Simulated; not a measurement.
**LuP3O9: field gradients as cell or settings change**

More tests of how the quadrupolar parameters of LuP3O9 respond to changes of cell, atoms or settings. The cell is a computed entry of the Materials Project. Its positions were relaxed in an earlier run. Planned: a check of ecutrho_ratio; x stretched by -4 %, ions relaxed; atom 15 (O) moved by 0.10 Å; a check of method with width with chi_scale.

Program: an electronic-structure code. Level of theory: DFT, PBE, plane-wave PAW, default files, scalar-relativistic, as far as a step names no other. These are calculated values, not measurements.

2 further runs of the same task are left out: 1 that didn't finish, 1 set aside as unsound or not needed.

**1. The system as given**

It takes space group Cc (No. 9, monoclinic). The conventional cell has a = 13.934 Å, b = 6.669 Å, c = 9.894 Å, α = 90.00°, β = 127.25°, γ = 90.00°. Lu (site symmetry 1) is surrounded by 6 O at 2.18 to 2.22 Å. P (site symmetry 1) is surrounded by 4 O at 1.49 to 1.61 Å. P (site symmetry 1) has 4 O at 1.50 to 1.61 Å as nearest neighbours. P (site symmetry 1) is surrounded by 4 O at 1.50 to 1.60 Å. Around O (site symmetry 1) lie 1 P at 1.50 Å. O (site symmetry 1) has 2 P at 1.61 Å as nearest neighbours. Around O (site symmetry 1) lie 2 P at 1.60 to 1.61 Å. O (site symmetry 1) is surrounded by 2 P at 1.60 Å. Only part of the 13 independent sites is listed.

Structure file:

```xyz
26
Lattice="6.9671 -3.3347 0.0000 6.9671 3.3347 0.0000 -5.9889 0.0000 7.8752" Properties=species:S:1:pos:R:3 pbc="T T T"
Lu    6.6163    1.5391    2.8112
Lu    3.6219   -1.5391    6.7488
P     4.6694   -0.5163    0.6280
P     6.5317   -2.7783    0.1929
P     3.5373    2.7783    4.1305
P     6.7119   -0.6934    5.4378
P     1.6750    0.5163    4.5656
P     9.7064    0.6934    1.5002
O    -0.7827   -0.0921    1.4972
O    -0.5676   -1.6778    7.6741
O     0.3043    1.1907    5.0687
O    10.3006    0.5422    2.9829
O    -1.7193    0.5101    7.4980
O    -3.7772    0.0921    5.4347
O     7.8940   -2.1708    0.0589
O     4.8995    2.1708    3.9965
O     5.4721   -0.0890    1.8228
O     3.2988   -1.1907    1.1311
O     2.4269    1.6778    3.7365
O     7.2939    0.3431    4.5240
O     5.2189   -0.7885    5.4630
O     1.2751   -0.5101    3.5604
O     2.4776    0.0890    5.7603
O     7.3062   -0.5422    6.9205
O     8.2133    0.7885    1.5254
O    10.2883   -0.3431    0.5864
```

The earlier run gave: gap on the mesh 5.67 eV, largest force 0.015 eV/Å, pressure 2.5 GPa.

Site by site (atoms counted from 1):

```tsv
site	atoms	first shell	V_zz (10²¹ V/m²)	η	C_Q (MHz)
Lu	1, 2	6 O at 2.18–2.22 Å	-6.76	0.72	-571 (¹⁷⁵Lu)
P3	3, 7	4 O at 1.49–1.61 Å	-6.54	0.72	–
P4	4, 5	4 O at 1.50–1.61 Å	-6.59	0.59	–
P6	6, 8	4 O at 1.50–1.60 Å	-6.36	0.56	–
O9	9, 14	1 P at 1.50 Å, 1 Lu at 2.19 Å, angle 144°	9.25	0.27	-5.72 (¹⁷O)
O10	10, 19	2 P at 1.61 Å, angle 133°	13.85	0.42	-8.57 (¹⁷O)
O11	11, 18	2 P at 1.60–1.61 Å, angle 139°	14.12	0.37	-8.73 (¹⁷O)
O12	12, 24	2 P at 1.60 Å, angle 141°	14.55	0.38	-9.00 (¹⁷O)
O13	13, 22	1 P at 1.49 Å, 1 Lu at 2.20 Å, angle 146°	9.25	0.19	-5.72 (¹⁷O)
O15	15, 16	1 P at 1.50 Å, 1 Lu at 2.18 Å, angle 152°	9.16	0.01	-5.66 (¹⁷O)
O17	17, 23	1 P at 1.50 Å, 1 Lu at 2.22 Å, angle 147°	9.25	0.08	-5.72 (¹⁷O)
O20	20, 26	1 P at 1.50 Å, 1 Lu at 2.20 Å, angle 137°	8.78	0.10	-5.43 (¹⁷O)
O21	21, 25	1 P at 1.50 Å, 1 Lu at 2.18 Å, angle 140°	8.97	0.15	-5.55 (¹⁷O)
```

V_zz is the principal component of the electric field gradient with the largest magnitude, η = (V_xx − V_yy)/V_zz and C_Q = eQV_zz/h. Quadrupole moments are those of Pyykkö's year-2017 table. A dash under C_Q marks elements without a common quadrupolar isotope.

**2. Trying other settings (basis.ecutrho_ratio = 8)**

The input, input.yaml:

```yaml
crystal:
  lattice:
    - [6.9671066402, -3.3346705, 0.0]
    - [6.9671066402, 3.3346705, 0.0]
    - [-5.9889174877, 0.0, 7.8751620752]
  atoms:
    - { symbol: Lu, position: [0.3974841891, 0.8590198056, 0.356969201] }
    - { symbol: Lu, position: [0.8590198056, 0.3974841891, 0.856969201] }
    - { symbol: P, position: [0.4468006892, 0.291960169, 0.0797498043] }
    - { symbol: P, position: [0.8958671153, 0.0627031978, 0.0244976874] }
    - { symbol: P, position: [0.0627031978, 0.8958671153, 0.5244976874] }
    - { symbol: P, position: [0.8824264613, 0.6744985992, 0.6904954872] }
    - { symbol: P, position: [0.291960169, 0.4468006892, 0.5797498043] }
    - { symbol: P, position: [0.6744985992, 0.8824264613, 0.1904954872] }
    - { symbol: O, position: [0.0393421697, 0.0117328286, 0.1901105446] }
    - { symbol: O, position: [0.6296645006, 0.1265255082, 0.9744720257] }
    - { symbol: O, position: [0.1199330723, 0.4770099108, 0.6436285586] }
    - { symbol: O, position: [0.8207366532, 0.9833243948, 0.3787779269] }
    - { symbol: O, position: [0.2093437042, 0.3623045287, 0.9521010498] }
    - { symbol: O, position: [0.0117328286, 0.0393421697, 0.6901105446] }
    - { symbol: O, position: [0.895215206, 0.2442483417, 0.0074822674] }
    - { symbol: O, position: [0.2442483417, 0.895215206, 0.5074822674] }
    - { symbol: O, position: [0.505533693, 0.4788452828, 0.2314578751] }
    - { symbol: O, position: [0.4770099108, 0.1199330723, 0.1436285586] }
    - { symbol: O, position: [0.1265255082, 0.6296645006, 0.4744720257] }
    - { symbol: O, position: [0.7189064824, 0.8217976173, 0.5744581027] }
    - { symbol: O, position: [0.790918687, 0.5544572221, 0.6937004795] }
    - { symbol: O, position: [0.3623045287, 0.2093437042, 0.4521010498] }
    - { symbol: O, position: [0.4788452828, 0.505533693, 0.7314578751] }
    - { symbol: O, position: [0.9833243948, 0.8207366532, 0.8787779269] }
    - { symbol: O, position: [0.5544572221, 0.790918687, 0.1937004795] }
    - { symbol: O, position: [0.8217976173, 0.7189064824, 0.0744581027] }
kpoints:
  mp_grid: { grid: [4, 4, 3] }
scf:
  occupations: { method: fermi_dirac, width: 0.02 }
hamiltonian:
  xc: pbe
  pseudopotentials: { kind: paw }
output:
  forces: true
  stress: true
  populations: true
  efg:
    quadrupole_moments_barn: { Lu: 3.49, O: -0.02558 }
    contact_densities: true
basis:
  ecutrho_ratio: 8
```

Started as:

```
$ dft run input.yaml --threads 4 --pin off --max-ram 8192MiB --backend cpu --events-out ev --progress --plain --runs-dir out
```

The log of the run:

```text
Warning: RAYON_NUM_THREADS=4 ignored (pool sized by the plan → 4); use --threads N
Lu: projections on atomic orbitals take those of the free atom [Kr 4d10] 4f14 5s2 5p6 5d1 6s2, of charge +0.00 (hamiltonian.pseudopotentials.projection_atoms); the dataset's partial waves leave at most 5.1e-5 of an orbital's norm unspanned inside its sphere
Lu: output.efg is read without spin–orbit coupling, which moves field gradients at and beside such atoms by some per cent and up to a factor of two; PAW files take it under magnetization.noncollinear and magnetization.spin_orbit
Engine: dft, x86_64-unknown-linux-gnu
Pseudopotentials: kind: paw
Pseudopotential: Lu, paw, valence charge 25, recommended cutoff 420 eV (normal), Lu.paw
Pseudopotential: P, paw, valence charge 5, recommended cutoff 420 eV (normal), P.paw
Pseudopotential: O, paw, valence charge 6, recommended cutoff 420 eV (normal), O.paw
Functional definition: PBE
  parameter kappa = 0.804
  parameter beta = 0.06672455060314922
  exchange = pbe_x(kappa = kappa, mu = beta*pi^2/3)
  correlation = pbe_c(beta = beta)
Crystal: 26 atoms, lattice volume = 365.927 Å³
Basis set: ecut = 420 eV, 7149 PW (Γ), exchange–correlation on 150×150×192 points (8 copies of the dense FFT grid, shifted against one another)
Bands: 120, of which v1, the nominal top of the filled ones, is band 94 counted from 1 (93 counted from 0)
Symmetry: 2 space group operations
Space group: Cc (ITA 9), of the structure as read, at distance tolerance 7.2e-5 Å
k-points: 17 of 48 (time reversal used)
Non-local potential: Lu, projectors of the file, l = 0: 3, l = 1: 2, l = 2: 2, l = 3: 3
Non-local potential: P, projectors of the file, l = 0: 2, l = 1: 2, l = 2: 2
Non-local potential: O, projectors of the file, l = 0: 2, l = 1: 2, l = 2: 1
PAW form: soft (Blöchl's): semilocal exchange-correlation on the pseudo side does not see the compensation charge
PAW one-centre angular grid: Lu, 590 points (default); XC on 64 Gauss nodes
PAW one-centre angular grid: P, 110 points (default); XC on 64 Gauss nodes
PAW one-centre angular grid: O, 110 points (default); XC on 64 Gauss nodes
Initial density: superposition of atomic densities (neutral atoms: chi_scale 0, normalization atom), corrected by the library's trained network
Initial wavefunctions: pseudopotential atomic-orbital guess
Functional: x = pbe(κ = 0.804, μ = 0.2195149727645171), c = pbe(β = 0.06672455060314922)
SCF iter   1: F=—  HF=-44232.963681 eV  |F-HF|=—  |Δ(HF+E_count)|=         —  Δρ=2.24e-3  dr2=2.57e-2  ethr=1.77e-3  ⟨swp⟩=8.0  Hψ=10345  notcnv=0  defer=191
preconditioner: auto → Resta (q_TF=auto, 2.442 Å⁻¹)  ε∞=3.7  [insulator: Δε(μ)=5.644 eV  Ē_g=16.028 eV  σ=0.020 eV  W_gap=1.00  n_scr=82 (ndim 8)  ℏωp=26.3 eV  f_vac=0.215  D(μ)=0.00/eV (n_scr^D=0)  ε∞_Penn≈3.7]
SCF iter   2: F=—  HF=-44232.962418 eV  |F-HF|=—  |Δ(HF+E_count)|=   1.26e-3  Δρ=1.20e-3  dr2=6.58e-3  ethr=1.36e-5  ⟨swp⟩=3.0  Hψ=4230  notcnv=0  defer=302
SCF iter   3: F=—  HF=-44232.962471 eV  |F-HF|=—  |Δ(HF+E_count)|=   5.35e-5  Δρ=5.94e-4  dr2=1.48e-3  ethr=3.50e-6  ⟨swp⟩=2.4  Hψ=3101  notcnv=0  defer=302
SCF iter   4: F=—  HF=-44232.962106 eV  |F-HF|=—  |Δ(HF+E_count)|=   3.65e-4  Δρ=2.29e-4  dr2=2.12e-4  ethr=7.85e-7  ⟨swp⟩=2.2  Hψ=3458  notcnv=0  defer=302
SCF iter   5: F=—  HF=-44232.962104 eV  |F-HF|=—  |Δ(HF+E_count)|=   2.71e-6  Δρ=9.87e-5  dr2=5.25e-5  ethr=1.13e-7  ⟨swp⟩=2.1  Hψ=3394  notcnv=0  defer=302
SCF iter   6: F=—  HF=-44232.962310 eV  |F-HF|=—  |Δ(HF+E_count)|=   2.06e-4  Δρ=4.63e-5  dr2=1.15e-5  ethr=2.79e-8  ⟨swp⟩=2.2  Hψ=3642  notcnv=0  defer=302
SCF iter   7: F=—  HF=-44232.962314 eV  |F-HF|=—  |Δ(HF+E_count)|=   4.67e-6  Δρ=2.10e-5  dr2=2.08e-6  ethr=6.11e-9  ⟨swp⟩=2.0  Hψ=2818  notcnv=0  defer=302
SCF iter   8: F=—  HF=-44232.962315 eV  |F-HF|=—  |Δ(HF+E_count)|=   1.01e-6  Δρ=9.50e-6  dr2=4.18e-7  ethr=1.11e-9  ⟨swp⟩=2.0  Hψ=3344  notcnv=0  defer=302
SCF iter   9: F=-44232.962316 eV  HF=-44232.962316 eV  |F-HF|=9.50e-9  |Δ(HF+E_count)|=   1.73e-7  Δρ=2.92e-6  dr2=3.31e-8  ethr=5.32e-11  ⟨swp⟩=17.6  Hψ=11817  notcnv=0
SCF 1 converged in 9 iterations: F = -44232.962316 eV  dr2 = 3.31e-8
SCF converged after 9 iterations
Free energy (F): -44232.962316 eV
Harris-Foulkes:  -44232.962316 eV  (|F-HF|=9.50e-9)
Internal energy: -44232.962316 eV  (E = F + TS)
E sigma→0 (E₀):  -44232.962316 eV
Fermi energy:    6.172704 eV
--- Per-component energies (eV) ---
  E_band       = -956.530964
  E_kinetic    = 4503.319673
  E_local      = -26978.056881  (includes V_loc(G=0)·N_el)
  E_nonlocal   = 2201.916562
  E_hartree    = 10952.023058
  E_xc         = -2147.980968
  E_vxc        = -2594.555815  (∫ρ·V_xc dr)
  E_paw        = -21019.387293  (= ΣΔE_a)
  E_vpaw       = 6.797744  (= ΣTr[D̂ρ^β])
  E_aug_tail   = 0.002625  (compensation charges beyond the density's cutoff)
  E_ewald      = -11744.799092
  E_smearing   = -0.000000  (= −TS)
  E_closure    = -0.000000  (closes the sum)
  Σ components = -44232.962316   (vs F -44232.962316, Δ=0.00e0)
--- Forces (eV/Å), atoms counted from 1 ---
  atom   1  Lu     0.00595307    -0.00505518    -0.00433017
  atom   2  Lu     0.00595307     0.00505518    -0.00433017
  atom   3  P     -0.00855161     0.00555864     0.01073809
  atom   4  P      0.00030001     0.00180746    -0.00657320
  atom   5  P      0.00030001    -0.00180746    -0.00657320
  atom   6  P     -0.00280974    -0.00341702    -0.00564531
  atom   7  P     -0.00855161    -0.00555864     0.01073809
  atom   8  P     -0.00280974     0.00341702    -0.00564531
  atom   9  O     -0.00126405     0.00064309     0.00069508
  atom  10  O      0.00253708    -0.00180488    -0.00089568
  atom  11  O     -0.00170147     0.00149826    -0.00320731
  atom  12  O      0.00363710    -0.00122800     0.00960531
  atom  13  O     -0.00161214     0.00300126    -0.00207662
  atom  14  O     -0.00126405    -0.00064309     0.00069508
  atom  15  O     -0.00173584    -0.00069151     0.00121604
  atom  16  O     -0.00173584     0.00069151     0.00121604
  atom  17  O      0.00249280     0.00386079     0.00246931
  atom  18  O     -0.00170147    -0.00149826    -0.00320731
  atom  19  O      0.00253708     0.00180488    -0.00089568
  atom  20  O      0.00211567     0.00052826    -0.00218449
  atom  21  O      0.00066395     0.00073056     0.00019451
  atom  22  O     -0.00161214    -0.00300126    -0.00207662
  atom  23  O      0.00249280    -0.00386079     0.00246931
  atom  24  O      0.00363710     0.00122800     0.00960531
  atom  25  O      0.00066395    -0.00073056     0.00019451
  atom  26  O      0.00211567    -0.00052826    -0.00218449
  max |Σ_I F_I| component: 4.97e-5 eV/Å
--- Stress (GPa, compression-positive) ---
        3.025403       0.000000      -0.567831
        0.000000       2.428346      -0.000000
       -0.567833      -0.000000       2.183003
  P = ⅓ Tr σ = 2.5456 GPa (25.456 kbar)
--- PAW observables at the nuclei: V_zz in 10²¹ V/m², potentials from the cell's mean, atoms counted from 1 ---
  atom   1  Lu V_zz =    -6.763202   η = 0.7226   by run symmetry: allowed   C_q = -570.7319 MHz
            electrostatic potential = -13861.641072 V   contact ρ = 6964805.828572 e/Å³
  atom   2  Lu V_zz =    -6.763202   η = 0.7226   by run symmetry: allowed   C_q = -570.7319 MHz
            electrostatic potential = -13861.641072 V   contact ρ = 6964805.828572 e/Å³
  atom   3  P  V_zz =    -6.544797   η = 0.7224   by run symmetry: allowed
            electrostatic potential = -1487.623620 V   contact ρ = 16007.326540 e/Å³
  atom   4  P  V_zz =    -6.597211   η = 0.5939   by run symmetry: allowed
            electrostatic potential = -1487.561418 V   contact ρ = 16007.306193 e/Å³
  atom   5  P  V_zz =    -6.597211   η = 0.5939   by run symmetry: allowed
            electrostatic potential = -1487.561418 V   contact ρ = 16007.306193 e/Å³
  atom   6  P  V_zz =    -6.362320   η = 0.5596   by run symmetry: allowed
            electrostatic potential = -1487.653590 V   contact ρ = 16007.346114 e/Å³
  atom   7  P  V_zz =    -6.544797   η = 0.7224   by run symmetry: allowed
            electrostatic potential = -1487.623620 V   contact ρ = 16007.326540 e/Å³
  atom   8  P  V_zz =    -6.362320   η = 0.5596   by run symmetry: allowed
            electrostatic potential = -1487.653590 V   contact ρ = 16007.346114 e/Å³
  atom   9  O  V_zz =    +9.256151   η = 0.2696   by run symmetry: allowed   C_q = -5.7251 MHz
            electrostatic potential = -620.055178 V   contact ρ = 2156.260544 e/Å³
  atom  10  O  V_zz =   +13.861334   η = 0.4206   by run symmetry: allowed   C_q = -8.5735 MHz
            electrostatic potential = -618.366483 V   contact ρ = 2155.158269 e/Å³
  atom  11  O  V_zz =   +14.127796   η = 0.3651   by run symmetry: allowed   C_q = -8.7383 MHz
            electrostatic potential = -618.467882 V   contact ρ = 2154.804323 e/Å³
  atom  12  O  V_zz =   +14.553766   η = 0.3758   by run symmetry: allowed   C_q = -9.0018 MHz
            electrostatic potential = -618.440423 V   contact ρ = 2154.534041 e/Å³
  atom  13  O  V_zz =    +9.256776   η = 0.1894   by run symmetry: allowed   C_q = -5.7255 MHz
            electrostatic potential = -620.220612 V   contact ρ = 2156.221096 e/Å³
  atom  14  O  V_zz =    +9.256151   η = 0.2696   by run symmetry: allowed   C_q = -5.7251 MHz
            electrostatic potential = -620.055178 V   contact ρ = 2156.260544 e/Å³
  atom  15  O  V_zz =    +9.164748   η = 0.0127   by run symmetry: allowed   C_q = -5.6686 MHz
            electrostatic potential = -620.049884 V   contact ρ = 2156.158845 e/Å³
  atom  16  O  V_zz =    +9.164748   η = 0.0127   by run symmetry: allowed   C_q = -5.6686 MHz
            electrostatic potential = -620.049884 V   contact ρ = 2156.158845 e/Å³
  atom  17  O  V_zz =    +9.254695   η = 0.0781   by run symmetry: allowed   C_q = -5.7242 MHz
            electrostatic potential = -619.984260 V   contact ρ = 2156.294281 e/Å³
  atom  18  O  V_zz =   +14.127796   η = 0.3651   by run symmetry: allowed   C_q = -8.7383 MHz
            electrostatic potential = -618.467882 V   contact ρ = 2154.804323 e/Å³
  atom  19  O  V_zz =   +13.861334   η = 0.4206   by run symmetry: allowed   C_q = -8.5735 MHz
            electrostatic potential = -618.366483 V   contact ρ = 2155.158269 e/Å³
  atom  20  O  V_zz =    +8.789401   η = 0.1036   by run symmetry: allowed   C_q = -5.4364 MHz
            electrostatic potential = -620.087322 V   contact ρ = 2156.514219 e/Å³
  atom  21  O  V_zz =    +8.979161   η = 0.1493   by run symmetry: allowed   C_q = -5.5538 MHz
            electrostatic potential = -620.149925 V   contact ρ = 2156.401553 e/Å³
  atom  22  O  V_zz =    +9.256776   η = 0.1894   by run symmetry: allowed   C_q = -5.7255 MHz
            electrostatic potential = -620.220612 V   contact ρ = 2156.221096 e/Å³
  atom  23  O  V_zz =    +9.254695   η = 0.0781   by run symmetry: allowed   C_q = -5.7242 MHz
            electrostatic potential = -619.984260 V   contact ρ = 2156.294281 e/Å³
  atom  24  O  V_zz =   +14.553766   η = 0.3758   by run symmetry: allowed   C_q = -9.0018 MHz
            electrostatic potential = -618.440423 V   contact ρ = 2154.534041 e/Å³
  atom  25  O  V_zz =    +8.979161   η = 0.1493   by run symmetry: allowed   C_q = -5.5538 MHz
            electrostatic potential = -620.149925 V   contact ρ = 2156.401553 e/Å³
  atom  26  O  V_zz =    +8.789401   η = 0.1036   by run symmetry: allowed   C_q = -5.4364 MHz
            electrostatic potential = -620.087322 V   contact ρ = 2156.514219 e/Å³
--- Band table (eV; the first three rows and the last of 17) ---
  k-point 0: bands = ["-49.5309", "-49.5309", "-20.4626", "-20.4575", "-20.4455", "-20.4441", "-20.4335", "-20.4207", "-18.1836", "-17.7524", "-17.7251", "-16.7800", "-16.7376", "-15.7334", "-15.5808", "-15.0292", "-14.9070", "-14.7426", "-14.7192", "-14.5810", "-14.2689", "-14.1983", "-14.1217", "-14.0124", "-13.9721", "-13.9343", "-7.4651", "-6.9549", "-6.6579", "-5.4064", "-5.2150", "-4.4556", "-3.1989", "-2.4927", "-2.2614", "-2.1986", "-2.0079", "-1.9962", "-1.8331", "-1.6138", "-1.6049", "-1.5040", "-1.2758", "-1.0424", "-0.8210", "-0.4334", "-0.3717", "-0.2810", "-0.1333", "0.0916", "0.1640", "0.3747", "0.4244", "0.4621", "0.6161", "0.8032", "1.0382", "1.0616", "1.1061", "1.3215", "1.3918", "1.4429", "1.4861", "1.5960", "1.6675", "1.7294", "1.7354", "1.7920", "1.8249", "1.8284", "1.8445", "1.8514", "1.8688", "1.8792", "1.9439", "1.9909", "2.0116", "2.0367", "2.1144", "2.2091", "2.2642", "2.2654", "2.3695", "2.3910", "2.5723", "2.5752", "2.7479", "2.7990", "2.8380", "2.8921", "2.9453", "2.9510", "3.1646", "3.3070", "8.9909", "10.3146", "10.5571", "10.6417", "10.7150", "10.8679", "10.9313", "11.1895", "11.2618", "11.3780", "11.7218", "12.0141", "12.0320", "12.1244", "12.2191", "12.2880", "12.4418", "12.5474", "12.6737", "12.9341", "13.0091", "13.1540", "13.2282", "13.5041", "13.6245", "13.7206"]
[... 3 lines left out ...]
--- Löwdin populations: 26 sites ---
  site symbol       q [e]
     0     Lu     23.7656
     1     Lu     23.7656
     2      P      2.7903
     3      P      2.7856
     4      P      2.7856
     5      P      2.7886
     6      P      2.7903
     7      P      2.7886
     8      O      6.7450
     9      O      6.7337
    10      O      6.7316
    11      O      6.7349
    12      O      6.7454
    13      O      6.7450
    14      O      6.7410
    15      O      6.7410
    16      O      6.7519
    17      O      6.7316
    18      O      6.7337
    19      O      6.7484
    20      O      6.7411
    21      O      6.7454
    22      O      6.7519
    23      O      6.7349
    24      O      6.7411
    25      O      6.7484
  spilling = 0.012734 (of n_electrons = 188.000000)
```

Run time: 16 s. Hardware: 4 threads of an x86-64 CPU, shared host; peak memory 1.8 GiB.

State: gap on the mesh 5.67 eV, largest force 0.015 eV/Å, pressure 2.5 GPa.

What changed since step 1 (V_zz in 10²¹ V/m²):

```
site   atoms  V_zz, PBE relaxed  V_zz, ecutrho_ratio 8  η, PBE relaxed  η, ecutrho_ratio 8
  Lu    1, 2              -6.76                  -6.76            0.72                0.72
  P3    3, 7              -6.54                  -6.54            0.72                0.72
  P4    4, 5              -6.59                  -6.60            0.59                0.59
  P6    6, 8              -6.36                  -6.36            0.56                0.56
  O9   9, 14               9.25                   9.26            0.27                0.27
 O10  10, 19              13.85                  13.86            0.42                0.42
 O11  11, 18              14.12                  14.13            0.37                0.37
 O12  12, 24              14.55                  14.55            0.38                0.38
 O13  13, 22               9.25                   9.26            0.19                0.19
 O15  15, 16               9.16                   9.16            0.01                0.01
 O17  17, 23               9.25                   9.25            0.08                0.08
 O20  20, 26               8.78                   8.79            0.10                0.10
 O21  21, 25               8.97                   8.98            0.15                0.15
```

The sizes of the gradients above 0.15 moved by less than 0.1 % at any site. The free energy stayed within 0.1 meV/atom.

(Part 1 of 4 ends here.)
